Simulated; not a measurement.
**Ga: a listed cell, distorted in several ways**

Aim: see how energy, forces, stress and gap of Ga answer to further strains and shifts, swapped elements, other functionals. Nothing is relaxed unless a step says so.

Program: an electronic-structure code. Level of theory: DFT PBEsol, scalar-relativistic, plane waves, PAW. These are calculated values, not measurements.

1 further run of the same task is left out (set aside as unsound or not needed).

### 1 The starting structure

It takes space group Cmce (No. 64, orthorhombic). Conventional cell: a = 4.511 Å, b = 7.645 Å, c = 4.517 Å, α = 90.00°, β = 90.00°, γ = 90.00°. Ga (site symmetry m) has 7 Ga at 2.44 to 2.79 Å as nearest neighbours.

Structure file:

```cif
data_structure
_symmetry_space_group_name_H-M 'Cmce'
_symmetry_Int_Tables_number 64
_cell_length_a 4.5107
_cell_length_b 7.6448
_cell_length_c 4.5167
_cell_angle_alpha 90.000
_cell_angle_beta 90.000
_cell_angle_gamma 90.000
_cell_volume 155.75
loop_
_atom_site_label
_atom_site_type_symbol
_atom_site_symmetry_multiplicity
_atom_site_Wyckoff_symbol
_atom_site_fract_x
_atom_site_fract_y
_atom_site_fract_z
_atom_site_occupancy
Ga1 Ga 8 f 0.50000 0.34750 0.07850 1
```

The structure comes from the Crystallography Open Database.

### 2 Another functional, on a distorted cell: r2SCAN

Against the listed cell: strain xx, yy, zz, yz, xz, xy = +1.1, +1.1, +1.1, +0.0, +0.0, +0.0 %.

Input file input.yaml:

```yaml
crystal:
  lattice:
    - [2.280068636, -3.864293504, 0.0]
    - [2.280068636, 3.864293504, 0.0]
    - [0.0, 0.0, 4.566203032]
  atoms:
    - { symbol: Ga, position: [0.1525, 0.8475, 0.0785] }
    - { symbol: Ga, position: [0.6525, 0.3475, 0.4215] }
    - { symbol: Ga, position: [0.8475, 0.1525, 0.9215] }
    - { symbol: Ga, position: [0.3475, 0.6525, 0.5785] }
basis:
  ecutwfc: 500
kpoints:
  mp_grid: { grid: [12, 12, 10] }
hamiltonian:
  xc: r2scan
scf:
  occupations: { method: gaussian, width: 0.1 }
output:
  forces: true
  stress: true
  eigenvalues: true
```

Launch:

```bash
dft run input.yaml --threads 1 --pin off --max-ram 1331MiB --backend cpu --events-out ev --progress --plain --runs-dir out
```

What it wrote (excerpt; [...] marks lines left out):

```text
Warning: RAYON_NUM_THREADS=1 ignored (pool sized by the plan → 1); use --threads N
[...]
Pseudopotentials: kind: paw
Pseudopotential: Ga, paw, valence charge 13, recommended cutoff 500 eV (meta_gga), Ga.paw
Functional definition: r2SCAN
[...]
Crystal: 4 atoms, lattice volume = 80.464 Å³
Basis set: ecut = 500 eV, 2047 PW (Γ), exchange–correlation on 144×144×144 points (64 copies of the dense FFT grid, shifted against one another)
Bands: 32, of which v1, the nominal top of the filled ones, is band 26 counted from 1 (25 counted from 0)
Symmetry: 8 space group operations
Space group: Cmce (ITA 64), of the structure as read, at distance tolerance 4.3e-5 Å
k-points: 258 of 1440
[...]
SCF iter   1: F=—  HF=-15160.997492 eV  |F-HF|=—  |Δ(HF+E_count)|=         —  Δρ=1.09e-2  dr2=3.94e-2  dr2_τ=3.95e-3  ethr=1.77e-3  ⟨swp⟩=5.5  Hψ=32649  notcnv=0
[...]
SCF iter   7: F=-15161.014241 eV  HF=-15161.014241 eV  |F-HF|=1.36e-8  |Δ(HF+E_count)|=   7.23e-8  Δρ=5.77e-6  dr2=4.80e-8  dr2_τ=1.88e-10  ethr=1.92e-10  ⟨swp⟩=6.9  Hψ=41961  notcnv=0
[...]
SCF converged after 7 iterations
Free energy (F): -15161.014241 eV
[...]
E sigma→0 (E₀):  -15161.012482 eV
Entropy (-TS):   -0.003517 eV (-0.879 meV/atom)
Fermi energy:    8.602297 eV
[...]
--- Forces (eV/Å), atoms counted from 1 ---
  atom   1  Ga     0.00000000    -0.46487934     0.13497502
  atom   2  Ga     0.00000000    -0.46487934    -0.13497502
  atom   3  Ga     0.00000000     0.46487934    -0.13497502
  atom   4  Ga     0.00000000     0.46487934     0.13497502
[...]
--- Stress (GPa, compression-positive) ---
       -3.346864       0.000000       0.000000
        0.000000      -1.577415       0.000000
        0.000000       0.000000      -2.804685
  P = ⅓ Tr σ = -2.5763 GPa (-25.763 kbar)
--- Band table (eV; the first three rows and the last of 258) ---
[...]
```

It took 61 s on 1 thread of an x86-64 CPU, shared host; peak memory 1 GiB.

### 3 One element swapped, cell strained: Ga → B, first probe

Against the listed cell: B takes all sites of Ga, and lengths are scaled by 0.813 as a first guess of the size; strain xx, yy, zz, yz, xz, xy = +8.1, +0.9, +5.7, +0.0, +0.0, +0.0 %; atoms moved by 0.10 Å root mean square, at most 0.10 Å.

Input file input.yaml:

```yaml
crystal:
  lattice:
    - [1.9822541792, -3.1360222846, 0.0]
    - [1.9822541792, 3.1360222846, 0.0]
    - [0.0, 0.0, 3.8822271558]
  atoms:
    - { symbol: B, position: [0.1585939711, 0.8414060289, 0.0589093215] }
    - { symbol: B, position: [0.6585939711, 0.3414060289, 0.4410906785] }
    - { symbol: B, position: [0.8414060289, 0.1585939711, 0.9410906785] }
    - { symbol: B, position: [0.3414060289, 0.6585939711, 0.5589093215] }
basis:
  ecutwfc: 420
kpoints:
  mp_grid: { grid: [6, 6, 6] }
hamiltonian:
  xc: pbesol
scf:
  occupations: { method: gaussian, width: 0.1 }
output:
  forces: true
  stress: true
  eigenvalues: true
```

Launch:

```bash
dft run input.yaml --threads 1 --pin off --max-ram 1331MiB --backend cpu --events-out ev --progress --plain --runs-dir out
```

What it wrote (excerpt; [...] marks lines left out):

```text
[...]
SCF converged after 6 iterations
Free energy (F): -603.433666 eV
[...]
E sigma→0 (E₀):  -603.431798 eV
Entropy (-TS):   -0.003735 eV (-0.934 meV/atom)
Fermi energy:    4.219757 eV
[...]
--- Forces (eV/Å), atoms counted from 1 ---
  atom   1  B     -0.00000000     0.46376751     0.01212782
  atom   2  B     -0.00000000     0.46376751    -0.01212782
  atom   3  B      0.00000000    -0.46376751    -0.01212782
  atom   4  B      0.00000000    -0.46376751     0.01212782
[...]
--- Stress (GPa, compression-positive) ---
      -45.450272       0.000000       0.000000
        0.000000     -54.500387       0.000000
        0.000000       0.000000     -48.633863
  P = ⅓ Tr σ = -49.5282 GPa (-495.282 kbar)
--- Band table (eV; the first three rows and the last of 52) ---
  k-point 0: bands = ["-7.1297", "0.5525", "0.5612", "2.1626", "3.1793", "3.4968", "4.8817", "6.0054", "7.3507", "8.2622"]
[...]
```

Wall time 1.2 s (1 thread of an x86-64 CPU, shared host); peak memory 0.36 GiB.

### 4 Substitution of an element, cell strained: Ga → B

input.yaml: that of step 3 with these lines changed.

```diff
@@ -13,3 +13,3 @@
 kpoints:
-  mp_grid: { grid: [6, 6, 6] }
+  mp_grid: { grid: [12, 12, 12] }
 hamiltonian:
@@ -22 +22,2 @@
   eigenvalues: true
+  populations: true
```

Launch:

```bash
dft run input.yaml --threads 1 --pin off --max-ram 1331MiB --backend cpu --events-out ev --progress --plain --runs-dir out
```

What it wrote (excerpt; [...] marks lines left out):

```text
Warning: RAYON_NUM_THREADS=1 ignored (pool sized by the plan → 1); use --threads N
[...]
[... 1 set-up line as earlier in the session ...]
Pseudopotential: B, paw, valence charge 3, recommended cutoff 420 eV (normal), B.paw
Functional definition: PBEsol
[...]
Crystal: 4 atoms, lattice volume = 48.267 Å³
Basis set: ecut = 420 eV, 937 PW (Γ), exchange–correlation on 50×50×54 points (8 copies of the dense FFT grid, shifted against one another)
Bands: 10, of which v1, the nominal top of the filled ones, is band 6 counted from 1 (5 counted from 0)
[... 1 set-up line as earlier in the session ...]
Space group: Cmce (ITA 64), of the structure as read, at distance tolerance 3.6e-5 Å
k-points: 301 of 1728
[...]
SCF iter   1: F=—  HF=-603.433664 eV  |F-HF|=—  |Δ(HF+E_count)|=         —  Δρ=5.85e-3  dr2=2.32e-2  ethr=1.77e-3  ⟨swp⟩=4.1  Hψ=16990  notcnv=0
[...]
SCF converged after 6 iterations
Free energy (F): -603.424921 eV
[...]
E sigma→0 (E₀):  -603.422841 eV
Entropy (-TS):   -0.004161 eV (-1.040 meV/atom)
Fermi energy:    4.184047 eV
[...]
--- Forces (eV/Å), atoms counted from 1 ---
  atom   1  B     -0.00000000     0.46028670    -0.00387558
  atom   2  B     -0.00000000     0.46028670     0.00387558
  atom   3  B      0.00000000    -0.46028670     0.00387558
  atom   4  B      0.00000000    -0.46028670    -0.00387558
[...]
--- Stress (GPa, compression-positive) ---
      -44.474096       0.000000       0.000000
        0.000000     -54.617737       0.000000
        0.000000       0.000000     -49.106732
  P = ⅓ Tr σ = -49.3995 GPa (-493.995 kbar)
--- Band table (eV; the first three rows and the last of 301) ---
  k-point 0: bands = ["-7.1295", "0.5503", "0.5618", "2.1628", "3.1829", "3.4952", "4.8814", "6.0024", "7.3497", "8.2648"]
[...]
--- Löwdin populations: 4 sites ---
  site symbol       q [e]
     0      B      2.9881
     1      B      2.9881
     2      B      2.9881
     3      B      2.9881
  spilling = 0.003965 (of n_electrons = 12.000000)
```

It took 8 s on 1 thread of an x86-64 CPU, shared host; peak memory 0.46 GiB.

Per atom:

```csv
atom,Löwdin electrons
B1,2.99
B2,2.99
B3,2.99
B4,2.99
```

### 5 A distortion of lower symmetry

What differs from the listed cell: strain xx, yy, zz, yz, xz, xy = +3.0, +3.6, +1.8, +0.0, +0.0, -0.4 %; atoms moved by 0.25 Å root mean square, at most 0.25 Å.

Input file input.yaml:

```yaml
crystal:
  lattice:
    - [2.3385068905, -3.969507137, 0.0]
    - [2.3074690025, 3.951193695, 0.0]
    - [0.0, 0.0, 4.598181268]
  atoms:
    - { symbol: Ga, position: [0.1507914154, 0.7917914172, 0.0661215185] }
    - { symbol: Ga, position: [0.6507914154, 0.2917914172, 0.4338784815] }
    - { symbol: Ga, position: [0.8492085846, 0.2082085828, 0.9338784815] }
    - { symbol: Ga, position: [0.3492085846, 0.7082085828, 0.5661215185] }
basis:
  ecutwfc: 420
kpoints:
  mp_grid: { grid: [12, 12, 10] }
hamiltonian:
  xc: pbesol
scf:
  occupations: { method: gaussian, width: 0.1 }
output:
  forces: true
  stress: true
  eigenvalues: true
```

Launch:

```bash
dft run input.yaml --threads 1 --pin off --max-ram 1331MiB --backend cpu --events-out ev --progress --plain --runs-dir out
```

What it wrote (excerpt; [...] marks lines left out):

```text
Warning: RAYON_NUM_THREADS=1 ignored (pool sized by the plan → 1); use --threads N
[...]
[... 1 set-up line as earlier in the session ...]
Pseudopotential: Ga, paw, valence charge 13, recommended cutoff 420 eV (normal), Ga.paw
[... 1 set-up line as earlier in the session ...]
[...]
Crystal: 4 atoms, lattice volume = 84.604 Å³
Basis set: ecut = 420 eV, 1673 PW (Γ), exchange–correlation on 64×64×64 points (8 copies of the dense FFT grid, shifted against one another)
Bands: 32, of which v1, the nominal top of the filled ones, is band 26 counted from 1 (25 counted from 0)
Symmetry: 4 space group operations
Space group: P21/c (ITA 14), of the structure as read, at distance tolerance 4.4e-5 Å
k-points: 444 of 1440
[...]
SCF iter   1: F=—  HF=-14971.953986 eV  |F-HF|=—  |Δ(HF+E_count)|=         —  Δρ=2.89e-3  dr2=4.56e-3  ethr=1.77e-3  ⟨swp⟩=5.5  Hψ=52122  notcnv=0
[...]
SCF iter   6: F=-14971.952864 eV  HF=-14971.952864 eV  |F-HF|=4.04e-10  |Δ(HF+E_count)|=   1.33e-7  Δρ=1.74e-6  dr2=2.13e-9  ethr=1.92e-10  ⟨swp⟩=7.0  Hψ=55278  notcnv=0
[...]
SCF converged after 6 iterations
Free energy (F): -14971.952864 eV
[...]
E sigma→0 (E₀):  -14971.949937 eV
Entropy (-TS):   -0.005854 eV (-1.463 meV/atom)
Fermi energy:    7.884582 eV
[...]
--- Forces (eV/Å), atoms counted from 1 ---
  atom   1  Ga     0.85528206     1.48043033     0.28665461
  atom   2  Ga     0.85528206     1.48043033    -0.28665461
  atom   3  Ga    -0.85528206    -1.48043033    -0.28665461
  atom   4  Ga    -0.85528206    -1.48043033     0.28665461
[...]
--- Stress (GPa, compression-positive) ---
        4.438380       2.716697       0.000000
        2.716697      -5.070283      -0.000000
        0.000000      -0.000000       1.821360
  P = ⅓ Tr σ = 0.3965 GPa (3.965 kbar)
--- Band table (eV; the first three rows and the last of 444) ---
[...]
```

It took 45 s on 1 thread of an x86-64 CPU, shared host; peak memory 1 GiB.

(Part 1 of 2 ends here.)
